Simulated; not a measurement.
**ZrH3 (doublet): one geometry, many settings at a displaced geometry (v1)**

What do other methods and options give for ZrH3 (doublet) at this geometry, and how long do they take?

Computed with an electronic-structure code, Gaussian basis. Level: the settings change from run to run.

29 further runs of the same task are left out: 13 for a known fault of the program, 8 that didn't finish, 8 set aside as unsound or not needed.

## Step 1: The system

The geometry is a PBE0/def2-TZVP stationary point (not a proven minimum) with its atoms shifted at random (size 0.040 Å). No spin-orbit coupling is included. Elements past krypton take def2 core potentials.

4 atoms, charge 0, spin multiplicity 2.

Atoms are counted from 1 here; the program's logs count them from 0.

Bond lengths: Zr1–H2 1.859 Å, Zr1–H3 1.875 Å, Zr1–H4 1.905 Å. Angles: H2–Zr1–H3 118.6°, H2–Zr1–H4 120.7°, H3–Zr1–H4 120.7°.

## Step 2: MP2 on ROHF/def2-SVP

The input, in.yaml:

```yaml
crystal:
  periodic: [false, false, false]
  atoms:
    - {symbol: Zr, position_ang: [0.000100, -0.000079, 0.000951]}
    - {symbol: H, position_ang: [1.859131, 0.001786, -0.002503]}
    - {symbol: H, position_ang: [-0.898291, 1.644788, -0.057716]}
    - {symbol: H, position_ang: [-0.969887, -1.639432, -0.025813]}
basis:
  gaussian: {orbitals: def2-SVP}
magnetization: {spin_polarized: false, initial_magnetization: 1}
correlation: {method: mp2, electrons: outside_noble_gas}
accuracy: high
output: {forces: true}
```

On the command line:

```console
dft run in.yaml --threads 1 --pin off --events-out ev --progress --plain --max-ram 2393MiB
```

Output:

```text
Functional definition: HF
  name "HF"
  cite "Fock, Z. Phys. 61, 126 (1930) doi:10.1007/BF01340294"
  parent pbe
  exchange = exact_x
  correlation = 0
989 factors; integrals over basis functions are off by at most 3.1e-9 eV
mean field evaluation 1: about -1309.2097 eV, gradient 1.5e1 eV
mean field evaluation 2: about -1309.2125 eV, gradient 1.5e1 eV
mean field evaluation 4: about -1310.9507 eV, gradient 1.6e0 eV
mean field evaluation 8: about -1310.9721 eV, gradient 5.2e-2 eV
mean field evaluation 16: about -1310.9010 eV, gradient 1.1e0 eV
mean field evaluation 32: about -1310.4835 eV, gradient 5.8e-1 eV
mean field -1310.97213917 eV, -48.1773375055 hartree, gradient 1.8e-8 eV, S^2 0.750000; 8 other end points of the search recorded, 0 dependent functions left out
mean field evaluation 64: about -1310.7190 eV, gradient 4.0e0 eV
mean field evaluation 96: about -1311.0288 eV, gradient 1.5e-1 eV
4 core orbitals not correlated: weight in the atoms' cores, before any rotation towards them, 0.999 or more for the frozen orbitals, at most 0.001 for the correlated occupied ones
reference -1310.97213917 eV, -48.1773375055 hartree; 4, 3 occupied and 38, 39 virtual orbitals, 989 factors
second order -2.28945005 eV of doubles, -0.00626519 eV of singles
the calculation of the forces begins
Total energy: -1313.26785441 eV, -48.2617034846 hartree
Atom 0 at     0.000100    -0.000079     0.000951 Å, force    -0.290120    -0.191481    -0.006778 eV/Å
Atom 1 at     1.859131     0.001786    -0.002503 Å, force     0.161411    -0.028269     0.001070 eV/Å
Atom 2 at    -0.898291     1.644788    -0.057716 Å, force    -0.017151    -0.018415     0.001266 eV/Å
Atom 3 at    -0.969887    -1.639432    -0.025813 Å, force     0.145860     0.238165     0.004441 eV/Å
Dipole moment:     0.015939     0.008392     0.031426 e Å
```

It took 2 s on 1 thread of Arm Neoverse V1, shared host.

## Step 3: CCSD(T) on ROHF/def2-SVP

Edit in.yaml of step 2 so:

```diff
@@ -10,4 +10,3 @@
 magnetization: {spin_polarized: false, initial_magnetization: 1}
-correlation: {method: mp2, electrons: outside_noble_gas}
-accuracy: high
-output: {forces: true}
+correlation: {method: ccsd_t, electrons: outside_noble_gas}
+scf: {lower_state_search: light}
```

Launched as before.

Output (excerpt; [...] marks lines left out):

```text
Functional definition: HF
  name "HF"
  cite "Fock, Z. Phys. 61, 126 (1930) doi:10.1007/BF01340294"
  parent pbe
[...]
489 factors; integrals over basis functions are off by at most 1.1e-3 eV
[...]
mean field -1310.97213073 eV, -48.1773371954 hartree, gradient 9.4e-6 eV, S^2 0.750000; 13 other end points of the search recorded, 0 dependent functions left out
[...]
determinant -1310.97213073 eV, -48.1773371954 hartree, with singles and doubles -1313.95658596 eV, -48.2870139023 hartree
determinant -1310.49734461 eV, -48.1598891276 hartree, with singles and doubles -1313.48596478 eV, -48.2697188930 hartree
determinant -1310.49733067 eV, -48.1598886153 hartree, with singles and doubles -1313.48597555 eV, -48.2697192887 hartree
determinant -1310.48460969 eV, -48.1594211278 hartree, with singles and doubles -1313.47147029 eV, -48.2691862303 hartree
[...]
determinant -1310.97213073 eV, -48.1773371954 hartree, with singles and doubles -1313.95164480 eV, -48.2868323180 hartree
determinant -1310.49734461 eV, -48.1598891276 hartree, with singles and doubles -1313.47692102 eV, -48.2693865407 hartree
determinant -1310.49733067 eV, -48.1598886153 hartree, with singles and doubles -1313.47692549 eV, -48.2693867051 hartree
determinant -1310.48460969 eV, -48.1594211278 hartree, with singles and doubles -1313.46510082 eV, -48.2689521565 hartree
4 core orbitals not correlated: weight in the atoms' cores, before any rotation towards them, 0.999 or more for the frozen orbitals, at most 0.001 for the correlated occupied ones
reference -1310.97213073 eV, -48.1773371954 hartree; 4, 3 occupied and 38, 39 virtual orbitals, 489 factors
second order -2.28944034 eV of doubles, -0.00626520 eV of singles
cycle   1  -2.97951416 eV  change   -8.8e-8 eV  update   3.0e-6
perturbative correction -0.05568939 eV, -0.0020465474 hartree
Total energy: -1314.00733428 eV, -48.2888788687 hartree
```

Wall time 4.7 s (1 thread of Arm Neoverse V1, shared host).

From the report: correlation -3.0352 eV; T1 0.025; largest double amplitude 0.03.

## Step 4: CCSD(T)/def2-SVPD

Edit in.yaml of step 3 so:

```diff
@@ -8,5 +8,6 @@
 basis:
-  gaussian: {orbitals: def2-SVP}
-magnetization: {spin_polarized: false, initial_magnetization: 1}
+  gaussian: {orbitals: def2-SVPD}
+magnetization: {spin_polarized: true, initial_magnetization: 1}
+hamiltonian: {xc: {name: PBE0}}
 correlation: {method: ccsd_t, electrons: outside_noble_gas}
-scf: {lower_state_search: light}
+output: {forces: true}
```

Same command.

Output (excerpt; [...] marks lines left out):

```text
Functional definition: PBE0
  name "PBE0"
  cite "Adamo & Barone, J. Chem. Phys. 110, 6158 (1999) doi:10.1063/1.478522"
  cite "Perdew, Burke & Ernzerhof, Phys. Rev. Lett. 77, 3865 (1996) doi:10.1103/PhysRevLett.77.3865"
  parent pbe
[...]
562 factors; integrals over basis functions are off by at most 1.0e-3 eV
[...]
mean field -1325.19926100 eV, -48.7001745894 hartree, gradient 4.6e-6 eV, S^2 0.752532; 4 other end points of the search recorded, 0 dependent functions left out
4 core orbitals not correlated: weight in the atoms' cores, before any rotation towards them, 0.999 or more for the frozen orbitals, at most 0.001 for the correlated occupied ones
reference -1310.66641947 eV, -48.1661025141 hartree; 4, 3 occupied and 50, 51 virtual orbitals, 562 factors
second order -2.69906172 eV of doubles, -0.26780025 eV of singles
cycle   1  -3.29789954 eV  change   -3.5e-1 eV  update   6.1e-2
[...]
cycle  20  -3.49991769 eV  change    4.4e-8 eV  update   1.5e-7
perturbative correction -0.08020383 eV, -0.0029474365 hartree
[...]
Total energy: -1314.24654100 eV, -48.2976695535 hartree
Atom 0 at     0.000100    -0.000079     0.000951 Å, force    -0.284546    -0.190119     0.000417 eV/Å
Atom 1 at     1.859131     0.001786    -0.002503 Å, force     0.285415    -0.027839     0.000483 eV/Å
Atom 2 at    -0.898291     1.644788    -0.057716 Å, force    -0.078687     0.093644    -0.003106 eV/Å
Atom 3 at    -0.969887    -1.639432    -0.025813 Å, force     0.077817     0.124314     0.002206 eV/Å
Dipole moment:     0.014359     0.007573     0.027462 e Å
```

Wall time 11 s (1 thread of Arm Neoverse V1, shared host); peak memory 0.26 GiB.

From the report: ⟨S²⟩ of the determinant 0.753 (pure doublet: 0.75); correlation -3.5801 eV; T1 0.029; largest double amplitude 0.02. The orbitals are Kohn-Sham ones, so correlation energy and T1 don't compare with those on Hartree-Fock orbitals.

## Step 5: All runs side by side

| level | correlated | functions | energy (eV) | time |
| --- | --- | --- | --- | --- |
| MP2 on ROHF/def2-SVP | outside noble gas | 46 | -1313.2679 | 2 s |
| CCSD(T) on ROHF/def2-SVP | outside noble gas | 46 | -1314.0073 | 4.7 s |
| CCSD(T)/def2-SVPD (on PBE0 orbitals) | outside noble gas | 58 | -1314.2465 | 11 s |

## Step 6: Summary of results

| quantity | value |
| --- | --- |
| runs | 3 |
| quickest | MP2 on ROHF/def2-SVP, 2 s |
| slowest | CCSD(T)/def2-SVPD (on PBE0 orbitals), 11 s |

In words: Total energies in different bases, with other cores or another treatment of relativity can't be set against each other. CCSD(T)/def2-SVPD (on PBE0 orbitals) took 6 times as long as MP2 on ROHF/def2-SVP; the jobs differ in more than the method.
